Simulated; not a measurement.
# CuPt: further runs on the relaxed cell, part 2 of 4

Aim: for CuPt, compute bands, density of states and charges and relax it again with other functionals.

DFT PBE, scalar-relativistic, plane waves, PAW. The steps go on from the part before. Steps at another level of theory say so in their titles or inputs.

**3. Relaxing with PBEsol**

Input file input.yaml:

```yaml
crystal:
  lattice:
    - [1.370087688, 0.7910204955, 4.3101251698]
    - [-1.370087688, 0.7910204955, 4.3101251698]
    - [0.0, -1.582040991, 4.3101251698]
  atoms:
    - { symbol: Cu, position: [0.0, 0.0, 0.0] }
    - { symbol: Pt, position: [0.5, 0.5, 0.5] }
basis:
  ecutwfc: 420
kpoints:
  mp_grid: { grid: [18, 18, 18] }
hamiltonian:
  xc: pbesol
scf:
  occupations: { method: gaussian, width: 0.1 }
output:
  forces: true
  stress: true
  eigenvalues: true
relax:
  adjacent_minimum: "off"
  f_tol: 0.005
  max_steps: 50
  cell: { stress_tol: 0.05 }
```

Command:

```console
> dft run input.yaml --threads 1 --pin off --max-ram 2560MiB --backend cpu --events-out ev --progress --plain --runs-dir out
```

Output:

```text
Warning: RAYON_NUM_THREADS=1 ignored (pool sized by the plan → 1); use --threads N
basis.fft_grid_basis auto: the FFT boxes are laid along the combinations [[1, 0, -1], [0, 1, -1], [0, 0, 1]] of the cell's own vectors, 2.740, 2.740 and 4.591 Å long. The dense box has 20×20×32 points. Along the cell's own vectors, as sized, it would have 32×32×32, 2.56 times as many. Of the 12 symmetry operations that the crystal satisfies within crystal.symmetry.tolerance (time reversal apart; of a slab, those that keep its plane) the dense box along the cell's own vectors carries 12, and the one as laid loses 8 of those. basis.fft_grid_basis: typed keeps the cell's own vectors: state it where this run's energies or levels are differenced outside the engine with another run's, or held beside a run that keeps those vectors.
Engine: dft, aarch64-unknown-linux-gnu
Pseudopotentials: kind: paw
Pseudopotential: Cu, paw, valence charge 19, recommended cutoff 420 eV (normal), Cu.paw
Pseudopotential: Pt, paw, valence charge 18, recommended cutoff 420 eV (normal), Pt.paw
Functional definition: PBEsol
  exchange = pbesol_x
  correlation = pbesol_c
Crystal: 2 atoms, lattice volume = 28.027 Å³
Basis set: ecut = 420 eV, 549 PW (Γ), FFT grids on a1−a3, a2−a3, a3, exchange–correlation on 40×40×64 points (8 copies of the dense FFT grid, shifted against one another)
Bands: 23, of which v1, the nominal top of the filled ones, is band 19 counted from 1 (18 counted from 0)
Symmetry: 12 space group operations
Space group: R-3m (ITA 166), of the structure as read, at distance tolerance 3.0e-5 Å
k-points: 580 of 5832
Non-local potential: Cu, projectors of the file, l = 0: 3, l = 1: 2, l = 2: 3, l = 3: 1
Non-local potential: Pt, projectors of the file, l = 0: 3, l = 1: 2, l = 2: 2, l = 3: 1
PAW form: soft (Blöchl's): semilocal exchange-correlation on the pseudo side does not see the compensation charge
PAW frozen core: Cu, regenerated for the run's functional, and the local potential with it (the file was generated under x = pbe(κ = 0.804, μ = 0.2195149727645171), c = pbe(β = 0.06672455060314922))
PAW frozen core: Pt, regenerated for the run's functional, and the local potential with it (the file was generated under x = pbe(κ = 0.804, μ = 0.2195149727645171), c = pbe(β = 0.06672455060314922))
PAW one-centre angular grid: Cu, 590 points (default); XC on 64 Gauss nodes
PAW one-centre angular grid: Pt, 590 points (default); XC on 64 Gauss nodes
Initial density: superposition of atomic densities (neutral atoms: chi_scale 0, normalization atom), corrected by the library's trained network
Initial wavefunctions: pseudopotential atomic-orbital guess
Functional: x = pbesol(κ = 0.804, μ = 0.12345679012345678), c = pbesol(β = 0.046)
SCF iter   1: F=—  HF=-18972.868112 eV  |F-HF|=—  |Δ(HF+E_count)|=         —  Δρ=1.33e-2  dr2=3.86e-2  ethr=1.77e-3  ⟨swp⟩=5.0  Hψ=50408  notcnv=0
preconditioner: auto → Kerker (q_TF=auto, 2.858 Å⁻¹)  [metal: Δε(μ)=0.001 eV  Ē_g=10.386 eV  σ=0.100 eV  W_gap=0.01  n_scr=14 (ndim 8)  ℏωp=32.1 eV  f_vac=0.000  D(μ)=1.53/eV (n_scr^D=16)]
SCF iter   2: F=—  HF=-18972.860529 eV  |F-HF|=—  |Δ(HF+E_count)|=   7.58e-3  Δρ=4.51e-3  dr2=1.05e-2  ethr=1.04e-4  ⟨swp⟩=2.1  Hψ=23777  notcnv=0  defer=103
SCF iter   3: F=—  HF=-18972.858981 eV  |F-HF|=—  |Δ(HF+E_count)|=   1.55e-3  Δρ=2.12e-3  dr2=2.35e-3  ethr=2.84e-5  ⟨swp⟩=1.0  Hψ=13110  notcnv=0  defer=103
SCF iter   4: F=—  HF=-18972.858456 eV  |F-HF|=—  |Δ(HF+E_count)|=   5.24e-4  Δρ=7.26e-4  dr2=3.13e-4  ethr=6.36e-6  ⟨swp⟩=2.1  Hψ=18598  notcnv=0  defer=103
SCF iter   5: F=—  HF=-18972.858374 eV  |F-HF|=—  |Δ(HF+E_count)|=   8.18e-5  Δρ=2.77e-4  dr2=3.91e-5  ethr=8.47e-7  ⟨swp⟩=2.1  Hψ=19130  notcnv=0  defer=103
SCF iter   6: F=—  HF=-18972.858367 eV  |F-HF|=—  |Δ(HF+E_count)|=   7.21e-6  Δρ=3.60e-5  dr2=4.10e-7  ethr=1.06e-7  ⟨swp⟩=2.0  Hψ=17899  notcnv=0  defer=103
SCF iter   7: F=-18972.858367 eV  HF=-18972.858367 eV  |F-HF|=4.47e-8  |Δ(HF+E_count)|=   3.56e-9  Δρ=2.14e-5  dr2=7.13e-8  ethr=2.70e-10  ⟨swp⟩=5.9  Hψ=57998  notcnv=0
SCF 1 converged in 7 iterations: F = -18972.858367 eV  dr2 = 7.13e-8
relax step   1: F+E_penalty+E_count = -18972.85836722 eV  Δ(F+E_penalty+E_count) = +0.000e0 eV  max|allowed force component| = 1.336e-28 eV/Å  Δτ_max = 0.0000 Å  P = -9.055 GPa  Ω = 28.027 Å³  (7 SCF iters, dr2 threshold 1.00e-7 eV, accepted)
Crystal: 2 atoms, lattice volume = 26.190 Å³
Basis set: ecut = 420 eV, 525 PW (Γ), FFT grids on a1−a3, a2−a3, a3, exchange–correlation on 40×40×64 points (8 copies of the dense FFT grid, shifted against one another)
Initial density: handed on by an earlier stage of this run
Initial wavefunctions: those handed on with the density
iter 1 solved again at ethr=9.63e-5 eV; its pass at ethr=3.10e-3 eV (dr2=3.56e-2 eV) is discarded
SCF iter   1: F=—  HF=-18972.892506 eV  |F-HF|=—  |Δ(HF+E_count)|=         —  Δρ=1.15e-2  dr2=3.56e-2  ethr=9.63e-5  ⟨swp⟩=1.1  Hψ=66099  notcnv=0
preconditioner: auto → Kerker (q_TF=auto, 2.890 Å⁻¹)  [metal: Δε(μ)=0.002 eV  Ē_g=11.018 eV  σ=0.100 eV  W_gap=0.01  n_scr=14 (ndim 8)  ℏωp=33.3 eV  f_vac=0.000  D(μ)=1.44/eV (n_scr^D=16)]
SCF iter   2: F=—  HF=-18972.886193 eV  |F-HF|=—  |Δ(HF+E_count)|=   6.31e-3  Δρ=5.02e-3  dr2=1.19e-2  ethr=9.62e-5  ⟨swp⟩=1.0  Hψ=13348  notcnv=0
SCF iter   3: F=—  HF=-18972.883924 eV  |F-HF|=—  |Δ(HF+E_count)|=   2.27e-3  Δρ=2.33e-3  dr2=1.62e-3  ethr=3.21e-5  ⟨swp⟩=1.0  Hψ=13340  notcnv=0
SCF iter   4: F=—  HF=-18972.883515 eV  |F-HF|=—  |Δ(HF+E_count)|=   4.09e-4  Δρ=1.06e-3  dr2=4.66e-4  ethr=4.39e-6  ⟨swp⟩=2.0  Hψ=17120  notcnv=0
SCF iter   5: F=—  HF=-18972.883408 eV  |F-HF|=—  |Δ(HF+E_count)|=   1.07e-4  Δρ=3.11e-4  dr2=3.99e-5  ethr=1.26e-6  ⟨swp⟩=1.2  Hψ=14303  notcnv=0
SCF iter   6: F=—  HF=-18972.883418 eV  |F-HF|=—  |Δ(HF+E_count)|=   9.99e-6  Δρ=7.78e-5  dr2=1.83e-6  ethr=1.08e-7  ⟨swp⟩=2.4  Hψ=18985  notcnv=0
SCF iter   7: F=—  HF=-18972.883417 eV  |F-HF|=—  |Δ(HF+E_count)|=   4.36e-7  Δρ=2.02e-5  dr2=8.98e-8  ethr=5.41e-10  ⟨swp⟩=3.2  Hψ=56861  notcnv=0
SCF iter   8: F=-18972.883417 eV  HF=-18972.883417 eV  |F-HF|=7.51e-9  |Δ(HF+E_count)|=   1.69e-8  Δρ=5.46e-6  dr2=7.09e-9  ethr=2.43e-10  ⟨swp⟩=4.1  Hψ=44456  notcnv=0
the search or the solves at the SCF's close seem to have found levels that the self-consistency loop had missed (the run counts 3). By its estimate they hold under 1e-12 electrons; where the run keeps them, the occupations were computed again with them
SCF 2 converged in 8 iterations: F = -18972.883417 eV  dr2 = 7.09e-9
relax step   2: F+E_penalty+E_count = -18972.88341731 eV  Δ(F+E_penalty+E_count) = -2.505e-2 eV  max|allowed force component| = 1.683e-29 eV/Å  Δτ_max = 0.0000 Å  P = +5.775 GPa  Ω = 26.190 Å³  energy of the carried Pulay correction = +9.517e-4 eV  (8 SCF iters, dr2 threshold 2.00e-7 eV, accepted)
Crystal: 2 atoms, lattice volume = 26.876 Å³
Basis set: ecut = 420 eV, 537 PW (Γ), FFT grids on a1−a3, a2−a3, a3, exchange–correlation on 40×40×64 points (8 copies of the dense FFT grid, shifted against one another)
iter 1 solved again at ethr=1.54e-5 eV; its pass at ethr=3.10e-3 eV (dr2=5.70e-3 eV) is discarded
SCF iter   1: F=—  HF=-18972.896317 eV  |F-HF|=—  |Δ(HF+E_count)|=         —  Δρ=4.46e-3  dr2=5.65e-3  ethr=1.54e-5  ⟨swp⟩=1.6  Hψ=65471  notcnv=0
preconditioner: auto → Kerker (q_TF=auto, 2.878 Å⁻¹)  [metal: Δε(μ)=0.006 eV  Ē_g=10.845 eV  σ=0.100 eV  W_gap=0.03  n_scr=14 (ndim 8)  ℏωp=32.8 eV  f_vac=0.000  D(μ)=1.40/eV (n_scr^D=16)]
SCF iter   2: F=—  HF=-18972.895345 eV  |F-HF|=—  |Δ(HF+E_count)|=   9.73e-4  Δρ=2.02e-3  dr2=1.98e-3  ethr=1.53e-5  ⟨swp⟩=1.0  Hψ=13340  notcnv=0
SCF iter   3: F=—  HF=-18972.894970 eV  |F-HF|=—  |Δ(HF+E_count)|=   3.74e-4  Δρ=9.07e-4  dr2=2.63e-4  ethr=5.34e-6  ⟨swp⟩=1.0  Hψ=13340  notcnv=0
SCF iter   4: F=—  HF=-18972.894901 eV  |F-HF|=—  |Δ(HF+E_count)|=   6.88e-5  Δρ=4.35e-4  dr2=8.04e-5  ethr=7.11e-7  ⟨swp⟩=2.0  Hψ=17340  notcnv=0
SCF iter   5: F=—  HF=-18972.894884 eV  |F-HF|=—  |Δ(HF+E_count)|=   1.72e-5  Δρ=1.21e-4  dr2=5.90e-6  ethr=2.17e-7  ⟨swp⟩=1.1  Hψ=13525  notcnv=0
SCF iter   6: F=—  HF=-18972.894884 eV  |F-HF|=—  |Δ(HF+E_count)|=   1.50e-8  Δρ=3.19e-5  dr2=2.86e-7  ethr=1.59e-8  ⟨swp⟩=2.5  Hψ=19285  notcnv=0
SCF iter   7: F=-18972.894884 eV  HF=-18972.894884 eV  |F-HF|=9.46e-9  |Δ(HF+E_count)|=   8.63e-8  Δρ=7.11e-6  dr2=1.08e-8  ethr=5.41e-10  ⟨swp⟩=4.9  Hψ=53940  notcnv=0
SCF 3 converged in 7 iterations: F = -18972.894884 eV  dr2 = 1.08e-8
relax step   3: F+E_penalty+E_count = -18972.89488422 eV  Δ(F+E_penalty+E_count) = -1.147e-2 eV  max|allowed force component| = 3.313e-29 eV/Å  Δτ_max = 0.0000 Å  P = -0.572 GPa  Ω = 26.876 Å³  energy of the carried Pulay correction = +5.869e-4 eV  (7 SCF iters, dr2 threshold 2.00e-7 eV, accepted)
Crystal: 2 atoms, lattice volume = 26.816 Å³
iter 1 solved again at ethr=8.95e-8 eV; its pass at ethr=3.10e-3 eV (dr2=3.31e-5 eV) is discarded
SCF iter   1: F=—  HF=-18972.895099 eV  |F-HF|=—  |Δ(HF+E_count)|=         —  Δρ=4.42e-4  dr2=3.66e-5  ethr=8.95e-8  ⟨swp⟩=2.9  Hψ=63623  notcnv=0
preconditioner: auto → Kerker (q_TF=auto, 2.879 Å⁻¹)  [metal: Δε(μ)=0.003 eV  Ē_g=10.839 eV  σ=0.100 eV  W_gap=0.02  n_scr=14 (ndim 8)  ℏωp=32.9 eV  f_vac=0.000  D(μ)=1.44/eV (n_scr^D=16)]
SCF iter   2: F=—  HF=-18972.895092 eV  |F-HF|=—  |Δ(HF+E_count)|=   7.02e-6  Δρ=1.56e-4  dr2=7.93e-6  ethr=8.95e-8  ⟨swp⟩=2.1  Hψ=16371  notcnv=0
SCF iter   3: F=—  HF=-18972.895090 eV  |F-HF|=—  |Δ(HF+E_count)|=   1.97e-6  Δρ=8.95e-5  dr2=1.92e-6  ethr=2.14e-8  ⟨swp⟩=2.2  Hψ=17568  notcnv=0
SCF iter   4: F=—  HF=-18972.895090 eV  |F-HF|=—  |Δ(HF+E_count)|=   3.85e-7  Δρ=3.05e-5  dr2=3.47e-7  ethr=5.18e-9  ⟨swp⟩=2.1  Hψ=17586  notcnv=0
iter 5 did not close the SCF: its close was put off for the readings that it lacked (scf_convergence_deferred on its scf_iter line)
SCF iter   5: F=-18972.895090 eV  HF=-18972.895090 eV  |F-HF|=4.77e-8  |Δ(HF+E_count)|=   4.74e-8  Δρ=8.99e-6  dr2=4.12e-8  ethr=9.37e-10  ⟨swp⟩=1.3  Hψ=13762  notcnv=0
SCF iter   6: F=-18972.895090 eV  HF=-18972.895090 eV  |F-HF|=5.10e-9  |Δ(HF+E_count)|=  1.82e-10  Δρ=2.76e-6  dr2=4.54e-9  ethr=1.11e-10  ⟨swp⟩=2.5  Hψ=41898  notcnv=0
SCF 4 converged in 6 iterations: F = -18972.895090 eV  dr2 = 4.54e-9
relax step   4: F+E_penalty+E_count = -18972.89508970 eV  Δ(F+E_penalty+E_count) = -2.055e-4 eV  max|allowed force component| = 3.366e-29 eV/Å  Δτ_max = 0.0000 Å  P = -0.071 GPa  Ω = 26.816 Å³  energy of the carried Pulay correction = +6.180e-4 eV  (6 SCF iters, dr2 threshold 2.00e-7 eV, accepted)
Crystal: 2 atoms, lattice volume = 26.805 Å³
iter 1 solved again at ethr=3.20e-8 eV; its pass at ethr=3.10e-3 eV (dr2=1.18e-5 eV) is discarded
SCF iter   1: F=—  HF=-18972.895121 eV  |F-HF|=—  |Δ(HF+E_count)|=         —  Δρ=2.14e-4  dr2=5.91e-6  ethr=3.20e-8  ⟨swp⟩=3.0  Hψ=64172  notcnv=0
preconditioner: auto → Kerker (q_TF=auto, 2.879 Å⁻¹)  [metal: Δε(μ)=0.006 eV  Ē_g=10.852 eV  σ=0.100 eV  W_gap=0.03  n_scr=14 (ndim 8)  ℏωp=32.9 eV  f_vac=0.000  D(μ)=1.43/eV (n_scr^D=16)]
SCF iter   2: F=—  HF=-18972.895120 eV  |F-HF|=—  |Δ(HF+E_count)|=   1.35e-6  Δρ=8.17e-5  dr2=7.43e-7  ethr=1.60e-8  ⟨swp⟩=1.7  Hψ=16635  notcnv=0
SCF iter   3: F=—  HF=-18972.895120 eV  |F-HF|=—  |Δ(HF+E_count)|=   2.11e-7  Δρ=3.87e-5  dr2=2.86e-7  ethr=2.01e-9  ⟨swp⟩=2.5  Hψ=21664  notcnv=0
iter 4 did not close the SCF: its close was put off for the readings that it lacked (scf_convergence_deferred on its scf_iter line)
SCF iter   4: F=-18972.895120 eV  HF=-18972.895120 eV  |F-HF|=4.07e-9  |Δ(HF+E_count)|=   3.37e-8  Δρ=7.44e-6  dr2=1.31e-8  ethr=7.73e-10  ⟨swp⟩=2.0  Hψ=17240  notcnv=0
iter 5 did not close the SCF: its close was put off for the readings that it lacked (scf_convergence_deferred on its scf_iter line)
SCF iter   5: F=-18972.895120 eV  HF=-18972.895120 eV  |F-HF|=7.93e-10  |Δ(HF+E_count)|=   3.80e-9  Δρ=2.15e-6  dr2=1.41e-9  ethr=3.55e-11  ⟨swp⟩=2.0  Hψ=19105  notcnv=0
SCF iter   6: F=-18972.895120 eV  HF=-18972.895120 eV  |F-HF|=1.60e-10  |Δ(HF+E_count)|=  1.35e-10  Δρ=6.44e-7  dr2=2.26e-10  ethr=3.82e-12  ⟨swp⟩=1.8  Hψ=35845  notcnv=0
SCF 5 converged in 6 iterations: F = -18972.895120 eV  dr2 = 2.26e-10
relax step   5: F+E_penalty+E_count = -18972.89511959 eV  Δ(F+E_penalty+E_count) = -2.989e-5 eV  max|allowed force component| = 8.415e-29 eV/Å  Δτ_max = 0.0000 Å  P = +0.002 GPa  Ω = 26.805 Å³  energy of the carried Pulay correction = +6.227e-4 eV  (6 SCF iters, dr2 threshold 1.73e-7 eV, accepted)
Initial wavefunctions: pseudopotential atomic-orbital guess (no wavefunctions were taken with the density)
iter 1 solved again at ethr=8.08e-9 eV; its pass at ethr=3.10e-3 eV (dr2=2.99e-6 eV) is discarded
SCF iter   1: F=—  HF=-18972.894403 eV  |F-HF|=—  |Δ(HF+E_count)|=         —  Δρ=1.23e-4  dr2=6.26e-7  ethr=8.08e-9  ⟨swp⟩=3.7  Hψ=91744  notcnv=0
SCF iter   2: F=—  HF=-18972.894403 eV  |F-HF|=—  |Δ(HF+E_count)|=   3.99e-7  Δρ=8.26e-5  dr2=8.05e-7  ethr=1.69e-9  ⟨swp⟩=2.0  Hψ=22888  notcnv=0
SCF iter   3: F=—  HF=-18972.894403 eV  |F-HF|=—  |Δ(HF+E_count)|=   3.37e-8  Δρ=2.71e-5  dr2=9.58e-8  ethr=1.69e-9  ⟨swp⟩=1.0  Hψ=13340  notcnv=0
SCF iter   4: F=—  HF=-18972.894403 eV  |F-HF|=—  |Δ(HF+E_count)|=   2.38e-8  Δρ=2.92e-6  dr2=2.65e-9  ethr=2.59e-10  ⟨swp⟩=2.0  Hψ=18019  notcnv=0
SCF iter   5: F=—  HF=-18972.894403 eV  |F-HF|=—  |Δ(HF+E_count)|=   1.92e-9  Δρ=1.37e-6  dr2=1.02e-10  ethr=7.17e-12  ⟨swp⟩=2.0  Hψ=24060  notcnv=0
SCF iter   6: F=-18972.894403 eV  HF=-18972.894403 eV  |F-HF|=0.00e0  |Δ(HF+E_count)|=  7.28e-12  Δρ=1.61e-7  dr2=8.03e-12  ethr=1.00e-12  ⟨swp⟩=5.4  Hψ=57972  notcnv=0
SCF 6 converged in 6 iterations: F = -18972.894403 eV  dr2 = 8.03e-12
relax step   6: F+E_penalty+E_count = -18972.89440278 eV  Δ(F+E_penalty+E_count) = +7.168e-4 eV  max|allowed force component| = 8.415e-30 eV/Å  Δτ_max = 0.0000 Å  P = +0.026 GPa  Ω = 26.805 Å³  stress off target by 2.96e-2 GPa  SCF on the basis re-selected at this cell (its energy is not comparable with the rows above)  (6 SCF iters)
basis re-selected at this cell: Δ(F+E_penalty+E_count) = +7.168e-4 eV, ΔP = +0.024 GPa vs the last step (what re-selecting the basis moved, of the pressure what is left beyond the Pulay correction that the steps carried, after the strain that the cell walked since its last selection, with what the two solves' SCF thresholds leave and, on support functions, any second-order correction that the steps lacked; it is no measure of the basis error at this ecutwfc). This SCF's stress stands 2.96e-2 GPa from its target on what of the cell is left free (relax.cell.stress_tol is 5.00e-2 GPa) and its largest allowed force component is 8.41e-30 eV/Å (relax.f_tol is 5.00e-3 eV/Å): within both
SCF converged after 6 iterations
Free energy (F): -18972.894403 eV
Harris-Foulkes:  -18972.894403 eV  (|F-HF|=0.00e0)
Internal energy: -18972.887236 eV  (E = F + TS)
E sigma→0 (E₀):  -18972.890819 eV
Entropy (-TS):   -0.007167 eV (-3.583 meV/atom)
Fermi energy:    20.262082 eV
--- Per-component energies (eV) ---
  E_band       = -469.101928
  E_kinetic    = 939.205880
  E_local      = -5601.724377  (includes V_loc(G=0)·N_el)
  E_nonlocal   = 597.289557
  E_hartree    = 2379.856627
  E_xc         = -349.702776
  E_vxc        = -418.241605  (∫ρ·V_xc dr)
  E_paw        = -10945.274886  (= ΣΔE_a)
  E_vpaw       = -745.345087  (= ΣTr[D̂ρ^β])
  E_aug_tail   = 0.000421  (compensation charges beyond the density's cutoff)
  E_ewald      = -5993.030865
  E_core_change = 0.493183  (= ΣΔE_core)
  E_smearing   = -0.007167  (= −TS)
  E_closure    = -0.000000  (closes the sum)
  Σ components = -18972.894403   (vs F -18972.894403, Δ=0.00e0)
--- Forces (eV/Å), atoms counted from 1 ---
  atom   1  Cu     0.00000000     0.00000000     0.00000000
  atom   2  Pt    -0.00000000     0.00000000    -0.00000000
  max |Σ_I F_I| component: 1.68e-29 eV/Å
--- Stress (GPa, compression-positive) ---
        0.029629       0.000000       0.000000
        0.000000       0.029629      -0.000000
        0.000000      -0.000000       0.019109
  P = ⅓ Tr σ = 0.0261 GPa (0.261 kbar)
--- Band table (eV; the first three rows and the last of 580) ---
  k-point 0: bands = ["-91.5670", "-78.2158", "-49.1340", "-49.0618", "-49.0618", "-32.2638", "-32.2404", "-32.2404", "10.3496", "13.8495", "16.4685", "16.4685", "17.4358", "17.4358", "17.5872", "18.4934", "18.4934", "19.9168", "19.9168", "19.9855", "26.1376", "35.5858", "38.7779"]
  k-point 1: bands = ["-91.5669", "-78.2149", "-49.1338", "-49.0631", "-49.0622", "-32.2620", "-32.2552", "-32.2440", "10.4654", "13.9314", "16.4040", "16.5503", "17.3801", "17.4576", "17.6072", "18.4560", "18.5048", "19.0829", "19.8834", "20.9166", "26.1641", "35.7555", "38.2354"]
  k-point 2: bands = ["-91.5665", "-78.2120", "-49.1333", "-49.0669", "-49.0631", "-32.2979", "-32.2566", "-32.2543", "10.8041", "14.1662", "16.2316", "16.7849", "17.1912", "17.5229", "17.6644", "18.2790", "18.4619", "18.5437", "19.7873", "21.9140", "26.2658", "35.8460", "36.9297"]
  k-point 579: bands = ["-91.5670", "-78.2159", "-49.1335", "-49.0618", "-49.0618", "-32.2667", "-32.2404", "-32.2404", "11.6592", "13.6839", "16.3148", "16.7130", "16.7130", "17.4344", "17.8232", "17.8232", "18.3448", "18.3448", "19.2060", "19.2060", "32.6476", "35.9972", "36.0333"]
--- Relaxed structure (5 steps of the walk, 5 accepted, 1 SCFs on fresh bases) ---
  F+E_penalty+E_count = -18972.89440278 eV   max|allowed force component| = 8.415e-30 eV/Å   (the final SCF, on the basis selected at the relaxed cell)
  cell:  # Å, volume = 26.8053 Å³
    - [1.3507527120613592, 0.7798574419172436, 4.241091551738115]
    - [-1.3507527120613592, 0.7798574419172436, 4.241091551738115]
    - [-7.146993532783808e-33, -1.5597148838344863, 4.241091551738115]
  atoms:
    - { symbol: Cu, position: [-3.4717135086314124e-33, 2.165722412700854e-33, -5.781779893978097e-34] }
    - { symbol: Pt, position: [0.5, 0.5, 0.5000000000000001] }
```

Wall time 2.3 min (1 thread of Arm Neoverse V1, shared host); peak memory 0.6 GiB.

The steps of the relaxation:

| step | energy from step 1 (eV/cell) | largest force component (eV/Å) | pressure (GPa) | volume (Å³) |
| --- | --- | --- | --- | --- |
| 1 | 0.0000 | 0.0000 | -9.05 | 28.03 |
| 2 | -0.0251 | 0.0000 | 5.77 | 26.19 |
| 3 | -0.0365 | 0.0000 | -0.57 | 26.88 |
| 4 | -0.0367 | 0.0000 | -0.07 | 26.82 |
| 5 | -0.0368 | 0.0000 | 0.00 | 26.81 |
| 6 | -0.0360 | 0.0000 | 0.03 | 26.81 |

Step 1 is the start. Step 6 repeats the geometry before it on a plane-wave basis chosen anew for that cell, so its energy need not be comparable with the rows above.

Lengths and angles in the start's conventional setting:

|  | before | after | change |
| --- | --- | --- | --- |
| a (Å) | 2.740 | 2.702 | -1.4 % |
| b (Å) | 2.740 | 2.702 | -1.4 % |
| c (Å) | 12.930 | 12.723 | -1.6 % |
| volume (Å³/atom) | 14.01 | 13.40 | -4.4 % |
| shortest distance (Å) | 2.673 | 2.632 | -1.5 % |
| space group (0.01 Å) | R-3m | R-3m | same |

The run keeps the 12 symmetry operations of the start, so it could not have lowered the symmetry.

[end of part 2 of 4]
